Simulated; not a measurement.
Program: an electronic-structure code.

The input (input.yaml):

```yaml
crystal:
  lattice:
    - [-3.914, -3.914, 0.0]
    - [3.914, -3.914, 0.0]
    - [0.0, 0.0, 5.933]
  atoms:
    - { symbol: Mn, position: [0.46926638, 0.51548196, -0.02719838], spin: 1.11 }
    - { symbol: Mn, position: [-0.03006896, 0.49720556, -0.00237365], spin: 1.59 }
    - { symbol: Al, position: [0.21100396, 0.74991205, 0.68797776] }
    - { symbol: Al, position: [0.37583618, 0.2498512, 0.30208985] }
    - { symbol: Ge, position: [0.23082164, 0.74988927, 0.26021884] }
    - { symbol: Ge, position: [0.2200668, 0.24991408, 0.72886955] }
    - { symbol: Mn, position: [-0.02999468, 0.00270073, -0.00233195], spin: 1.59 }
    - { symbol: Mn, position: [0.46928391, -0.0156821, -0.0272], spin: 1.11 }
    - { symbol: Al, position: [0.69829775, 0.24988123, 0.69726816] }
    - { symbol: Al, position: [0.72130594, 0.74999062, 0.27427542] }
    - { symbol: Ge, position: [0.92086027, 0.25002238, 0.34625997] }
    - { symbol: Ge, position: [0.72444883, 0.74991532, 0.70567937] }
    - { symbol: B, position: [0.69523557, 0.2499042, 0.05857476], spin: -0.08 }
magnetization:
  spin_polarized: true
basis:
  ecutwfc: 420.0
kpoints:
  mp_grid: { grid: [3, 3, 3] }
hamiltonian:
  xc: pbe
scf:
  occupations: { method: gaussian, width: 0.15 }
  lower_state_search: "off"
  max_iter: 83
neb:
  images: 0
  f_tol: 0.05
  max_iterations: 8
  order_check: false
  spring: 0.05
  optimiser: fire
  final_atoms:
    - { symbol: Mn, position: [0.53017726, 0.51480348, 0.02815691] }
    - { symbol: Mn, position: [0.02938761, 0.49661295, 0.00348129] }
    - { symbol: Al, position: [0.27783202, 0.74967391, 0.72644383] }
    - { symbol: Al, position: [0.30186184, 0.24882579, 0.30441727] }
    - { symbol: Ge, position: [0.27463538, 0.74908657, 0.29530163] }
    - { symbol: Ge, position: [0.0781097, 0.2499078, 0.65506021] }
    - { symbol: Mn, position: [0.02894043, 0.00216805, 0.00317638] }
    - { symbol: Mn, position: [0.53009217, -0.01681616, 0.02818381] }
    - { symbol: Al, position: [0.62337288, 0.24868336, 0.69911288] }
    - { symbol: Al, position: [0.78868459, 0.74909622, 0.313081] }
    - { symbol: Ge, position: [0.77941706, 0.24908269, 0.27188765] }
    - { symbol: Ge, position: [0.76834754, 0.74910617, 0.74064532] }
    - { symbol: B, position: [0.30373718, 0.24899185, -0.05716785] }
```

Run as:

```bash
$ dft run input.yaml --threads 4 --pin off --max-ram 10240MiB --backend cpu --events-out ev --progress --plain --runs-dir out
```

Problem. What does the program answer?

Solution. The input was rejected before any iteration.

```
Error: invalid value for `neb.images`: must be ≥ 1; got 0
```

Cost: the PBE path search behind this (13 atoms in its input) lasted 0.03 s of wall time on 4 threads of Intel Xeon Platinum 8488C (Sapphire Rapids), with a peak memory of 0.053 GiB. The host was shared, so the time is rough. The program was a development build.
